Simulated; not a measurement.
# BH₆NO₂Si: one molecule under many settings, part 2 of 2

Gaussian basis; the settings change from run to run.

## (7) PBEsol/def2-TZVPD

Options: the search for lower states set to full.

File in.yaml:

```yaml
crystal:
  periodic: [false, false, false]
  atoms:
    - {symbol: N, position_ang: [0.845560, 0.225939, 1.516523]}
    - {symbol: Si, position_ang: [-0.639332, -0.033725, 0.639000]}
    - {symbol: B, position_ang: [-0.035305, -0.064635, -1.306505]}
    - {symbol: O, position_ang: [1.196743, 0.460639, -1.536134]}
    - {symbol: O, position_ang: [-0.704181, -0.539022, -2.391811]}
    - {symbol: H, position_ang: [1.497898, -0.543054, 1.573924]}
    - {symbol: H, position_ang: [0.791287, 0.682399, 2.414746]}
    - {symbol: H, position_ang: [-1.501061, 1.142935, 0.946495]}
    - {symbol: H, position_ang: [-1.417920, -1.244059, 1.054973]}
    - {symbol: H, position_ang: [1.588989, 0.773828, -0.712004]}
    - {symbol: H, position_ang: [-1.557376, -0.918243, -2.178607]}
basis:
  gaussian: {orbitals: def2-TZVPD}
hamiltonian: {xc: {name: PBEsol}}
scf: {lower_state_search: full}
output: {forces: true}
```

Launch:

```bash
$ dft run in.yaml --threads 4 --pin off --events-out ev --progress --plain --max-ram 10444MiB
```

Output, shortened:

```text
Functional definition: PBEsol
  name "PBEsol"
  cite "Perdew et al., Phys. Rev. Lett. 100, 136406 (2008) doi:10.1103/PhysRevLett.100.136406"
  cite "Perdew, Burke & Ernzerhof, Phys. Rev. Lett. 77, 3865 (1996) doi:10.1103/PhysRevLett.77.3865"
  parent pbesol
[...]
1293 factors; their error is unknown
[...]
mean field -14193.06409305 eV, -521.5854850153 hartree, gradient 3.0e-5 eV, S^2 0.000000; 1 other end points of the search recorded, 0 dependent functions left out
[...]
reference -14193.06415799 eV, -521.5854874017 hartree; 24, 24 occupied and 227, 227 virtual orbitals, 1293 factors
Total energy: -14193.06415799 eV, -521.5854874017 hartree
Atom 0 at     0.845560     0.225939     1.516523 Å, force    -0.114182     0.190548    -0.360397 eV/Å
Atom 1 at    -0.639332    -0.033725     0.639000 Å, force     0.062105    -0.045805    -0.256795 eV/Å
Atom 2 at    -0.035305    -0.064635    -1.306505 Å, force    -0.159549    -0.017300     0.348625 eV/Å
Atom 3 at     1.196743     0.460639    -1.536134 Å, force     0.018899    -0.097229    -0.675750 eV/Å
Atom 4 at    -0.704181    -0.539022    -2.391811 Å, force     0.442431     0.155371    -0.422287 eV/Å
Atom 5 at     1.497898    -0.543054     1.573924 Å, force     0.318580    -0.370602     0.017801 eV/Å
Atom 6 at     0.791287     0.682399     2.414746 Å, force    -0.016073     0.237782     0.438168 eV/Å
Atom 7 at    -1.501061     1.142935     0.946495 Å, force    -0.112160     0.165856     0.056771 eV/Å
Atom 8 at    -1.417920    -1.244059     1.054973 Å, force    -0.122860    -0.171957     0.069064 eV/Å
Atom 9 at     1.588989     0.773828    -0.712004 Å, force     0.270017     0.214741     0.634956 eV/Å
Atom 10 at    -1.557376    -0.918243    -2.178607 Å, force    -0.587208    -0.261408     0.149842 eV/Å
Dipole moment:    -0.079167    -0.131309     0.552004 e Å
```

Run time: 3.5 s. Hardware: 4 threads of Arm Neoverse V2, shared host; peak memory 0.49 GiB.

Largest force 0.723 eV/Å, dipole 2.75 D.

## (8) BHLYP/cc-pVTZ-DK

Options: atoms shaken by 0.03 Å, finite nuclei, D3(BJ) dispersion.

File in.yaml:

```yaml
crystal:
  periodic: [false, false, false]
  atoms:
    - {symbol: N, position_ang: [0.809063, 0.241195, 1.522589]}
    - {symbol: Si, position_ang: [-0.608588, 0.030069, 0.651678]}
    - {symbol: B, position_ang: [-0.050066, -0.036824, -1.312743]}
    - {symbol: O, position_ang: [1.188816, 0.480839, -1.543430]}
    - {symbol: O, position_ang: [-0.746666, -0.494739, -2.354026]}
    - {symbol: H, position_ang: [1.456279, -0.536506, 1.549649]}
    - {symbol: H, position_ang: [0.741803, 0.696967, 2.455857]}
    - {symbol: H, position_ang: [-1.517101, 1.088398, 0.879192]}
    - {symbol: H, position_ang: [-1.409266, -1.239760, 1.074922]}
    - {symbol: H, position_ang: [1.550812, 0.752199, -0.700474]}
    - {symbol: H, position_ang: [-1.543351, -0.938088, -2.167716]}
basis:
  gaussian: {orbitals: cc-pVTZ-DK, nuclear_model: gaussian}
hamiltonian: {xc: {name: BHLYP}, dispersion: d3bj}
output: {forces: true}
```

Same command.

Output, shortened:

```text
Functional definition: BHLYP
  name "BHLYP"
  cite "Becke, J. Chem. Phys. 98, 1372 (1993) doi:10.1063/1.464304"
  cite "Becke, Phys. Rev. A 38, 3098 (1988) doi:10.1103/PhysRevA.38.3098"
  cite "Lee, Yang & Parr, Phys. Rev. B 37, 785 (1988) doi:10.1103/PhysRevB.37.785"
[...]
1491 factors; their error is unknown
[...]
mean field -14258.84854726 eV, -524.0030191173 hartree, gradient 7.1e-5 eV, S^2 0.000000; 0 other end points of the search recorded, 0 dependent functions left out
[...]
reference -14258.84872637 eV, -524.0030256992 hartree; 24, 24 occupied and 214, 214 virtual orbitals, 1491 factors
Total energy: -14259.14996344 eV, -524.0140959573 hartree
Relativity: scalar
Atom 0 at     0.809063     0.241195     1.522589 Å, force     1.431770     0.762988     2.300013 eV/Å
Atom 1 at    -0.608588     0.030069     0.651678 Å, force    -1.466326    -2.465046    -1.138377 eV/Å
Atom 2 at    -0.050066    -0.036824    -1.312743 Å, force     0.505970     0.269519     0.739103 eV/Å
Atom 3 at     1.188816     0.480839    -1.543430 Å, force    -0.335379    -0.116361     0.244644 eV/Å
Atom 4 at    -0.746666    -0.494739    -2.354026 Å, force     0.674028     0.206389    -0.890131 eV/Å
Atom 5 at     1.456279    -0.536506     1.549649 Å, force    -0.256405     0.481440     0.143105 eV/Å
Atom 6 at     0.741803     0.696967     2.455857 Å, force     0.301482    -0.832653    -1.481018 eV/Å
Atom 7 at    -1.517101     1.088398     0.879192 Å, force    -0.695744     1.180847     0.379999 eV/Å
Atom 8 at    -1.409266    -1.239760     1.074922 Å, force     0.517731     0.796736    -0.304638 eV/Å
Atom 9 at     1.550812     0.752199    -0.700474 Å, force     0.188180     0.087553    -0.291021 eV/Å
Atom 10 at    -1.543351    -0.938088    -2.167716 Å, force    -0.865307    -0.371412     0.298320 eV/Å
Dipole moment:    -0.060899    -0.114036     0.611055 e Å
```

Run time: 3.3 s. Hardware: 4 threads of Arm Neoverse V2, shared host; peak memory 0.67 GiB.

Largest force 3.086 eV/Å, dipole 3.00 D.

## (9) r2SCAN50/def2-TZVPP

Options: charge -1, multiplicity 2.

File in.yaml:

```yaml
crystal:
  periodic: [false, false, false]
  atoms:
    - {symbol: N, position_ang: [0.845560, 0.225939, 1.516523]}
    - {symbol: Si, position_ang: [-0.639332, -0.033725, 0.639000]}
    - {symbol: B, position_ang: [-0.035305, -0.064635, -1.306505]}
    - {symbol: O, position_ang: [1.196743, 0.460639, -1.536134]}
    - {symbol: O, position_ang: [-0.704181, -0.539022, -2.391811]}
    - {symbol: H, position_ang: [1.497898, -0.543054, 1.573924]}
    - {symbol: H, position_ang: [0.791287, 0.682399, 2.414746]}
    - {symbol: H, position_ang: [-1.501061, 1.142935, 0.946495]}
    - {symbol: H, position_ang: [-1.417920, -1.244059, 1.054973]}
    - {symbol: H, position_ang: [1.588989, 0.773828, -0.712004]}
    - {symbol: H, position_ang: [-1.557376, -0.918243, -2.178607]}
basis:
  gaussian: {orbitals: def2-TZVPP}
total_charge: -1
magnetization: {spin_polarized: true, initial_magnetization: 1}
hamiltonian: {xc: {name: r2SCAN50}}
```

Same command.

Output, shortened:

```text
Functional definition: r2SCAN50
  name "r2SCAN50"
  cite "Bursch, Neugebauer, Ehlert & Grimme, J. Chem. Phys. 156, 134105 (2022) doi:10.1063/5.0086040"
  cite "Furness, Kaplan, Ning, Perdew & Sun, J. Phys. Chem. Lett. 11, 8208 (2020) doi:10.1021/acs.jpclett.0c02405"
  cite "Furness, Kaplan, Ning, Perdew & Sun, J. Phys. Chem. Lett. 11, 9248 (2020) doi:10.1021/acs.jpclett.0c03077"
  parent r2scan
[...]
1396 factors; their error is unknown
[...]
mean field -14235.11958215 eV, -523.1309957336 hartree, gradient 1.6e-5 eV, S^2 0.755460; 4 other end points of the search recorded, 0 dependent functions left out
reference -14235.11959221 eV, -523.1309961031 hartree; 25, 24 occupied and 225, 226 virtual orbitals, 1396 factors
Total energy: -14235.11959221 eV, -523.1309961031 hartree
```

Wall time 14 s (4 threads of Arm Neoverse V2, shared host); peak memory 0.89 GiB.

⟨S²⟩ 0.755.

## (10) rPW86-PBE/def2-mTZVPP

Set apart from the defaults: D3(BJ) dispersion.

in.yaml: that of step 9 with these lines changed.

```diff
@@ -15,5 +15,4 @@
 basis:
-  gaussian: {orbitals: def2-TZVPP}
-total_charge: -1
-magnetization: {spin_polarized: true, initial_magnetization: 1}
-hamiltonian: {xc: {name: r2SCAN50}}
+  gaussian: {orbitals: def2-mTZVPP}
+hamiltonian: {xc: {name: rPW86-PBE}, dispersion: d3bj}
+output: {forces: true}
```

Same command.

Output, shortened:

```text
Functional definition: rPW86-PBE
  name "rPW86-PBE"
  cite "Murray, Lee & Langreth, J. Chem. Theory Comput. 5, 2754 (2009) doi:10.1021/ct900365q"
  cite "Perdew, Burke & Ernzerhof, Phys. Rev. Lett. 77, 3865 (1996) doi:10.1103/PhysRevLett.77.3865"
  parent pbe
[...]
1222 factors; their error is unknown
[...]
mean field -14262.30509116 eV, -524.1300447626 hartree, gradient 4.4e-5 eV, S^2 0.000000; 0 other end points of the search recorded, 0 dependent functions left out
[...]
reference -14262.30520326 eV, -524.1300488821 hartree; 24, 24 occupied and 124, 124 virtual orbitals, 1222 factors
Total energy: -14262.52096913 eV, -524.1379781318 hartree
Atom 0 at     0.845560     0.225939     1.516523 Å, force     0.331324     0.237992    -0.012093 eV/Å
Atom 1 at    -0.639332    -0.033725     0.639000 Å, force    -0.528853    -0.131583    -0.293691 eV/Å
Atom 2 at    -0.035305    -0.064635    -1.306505 Å, force    -0.223758    -0.011309     0.575101 eV/Å
Atom 3 at     1.196743     0.460639    -1.536134 Å, force     0.367821     0.072200    -0.622743 eV/Å
Atom 4 at    -0.704181    -0.539022    -2.391811 Å, force     0.152454    -0.015592    -0.660546 eV/Å
Atom 5 at     1.497898    -0.543054     1.573924 Å, force     0.205351    -0.235423     0.056843 eV/Å
Atom 6 at     0.791287     0.682399     2.414746 Å, force     0.021974     0.124688     0.302463 eV/Å
Atom 7 at    -1.501061     1.142935     0.946495 Å, force    -0.032963     0.054306     0.031803 eV/Å
Atom 8 at    -1.417920    -1.244059     1.054973 Å, force    -0.053367    -0.059333     0.025892 eV/Å
Atom 9 at     1.588989     0.773828    -0.712004 Å, force     0.267846     0.194645     0.490782 eV/Å
Atom 10 at    -1.557376    -0.918243    -2.178607 Å, force    -0.507828    -0.230590     0.106188 eV/Å
Dipole moment:    -0.087495    -0.133010     0.547395 e Å
```

Run time: 2.9 s. Hardware: 4 threads of Arm Neoverse V2, shared host; peak memory 0.49 GiB.

Largest force 0.727 eV/Å, dipole 2.74 D.

## (11) The runs in one table

| level | charge | multiplicity | geometry | functions | energy (eV) | time |
| --- | --- | --- | --- | --- | --- | --- |
| wB97/6-31G | 0 | 1 | relaxed | 61 | -14233.415 | 2.7 s |
| SPW92/pcseg-2 | 0 | 1 | scaled, point charge | 238 | -14160.779 | 1.4 s |
| RPA/cc-pVTZ | 1 | 2 | relaxed | 238 | -14210.891 | 16 s |
| PBEsol/cc-pVTZ | 0 | 1 | relaxed | 238 | -14192.836 | 9.5 s |
| BHLYP/def2-TZVP | 0 | 1 | scaled | 197 | -14236.809 | 1.1 s |
| PBEsol/def2-TZVPD | 0 | 1 | relaxed | 251 | -14193.064 | 3.5 s |
| BHLYP/cc-pVTZ-DK | 0 | 1 | shaken | 238 | -14259.150 | 3.3 s |
| r2SCAN50/def2-TZVPP | -1 | 2 | relaxed | 250 | -14235.120 | 14 s |
| rPW86-PBE/def2-mTZVPP | 0 | 1 | relaxed | 148 | -14262.521 | 2.9 s |

## (12) Summary of results

What follows sums up all 2 parts.

```
                                         quantity                   value
                                             runs                       9
                                         quickest  BHLYP/def2-TZVP, 1.1 s
                                          slowest       RPA/cc-pVTZ, 16 s
spread of total energies, same state and geometry                 69.7 eV
                  dipole, same state and geometry          2.74 to 4.07 D
```

**Reading.** Run time spans a factor of 13, from BHLYP/def2-TZVP to RPA/cc-pVTZ. The jobs differ in tasks and options as well as level. Total energies at one charge and spin differ by 70 eV between levels, so only differences within one level mean anything. At the PBE0-D4/def2-TZVP geometry and in the same state, the sound runs without point charges leave forces up to 1.50 eV/Å (wB97/6-31G), against 6.2 eV/Å where the atoms were moved. At that geometry and state the dipole changes by 49 % between the lowest and highest value.
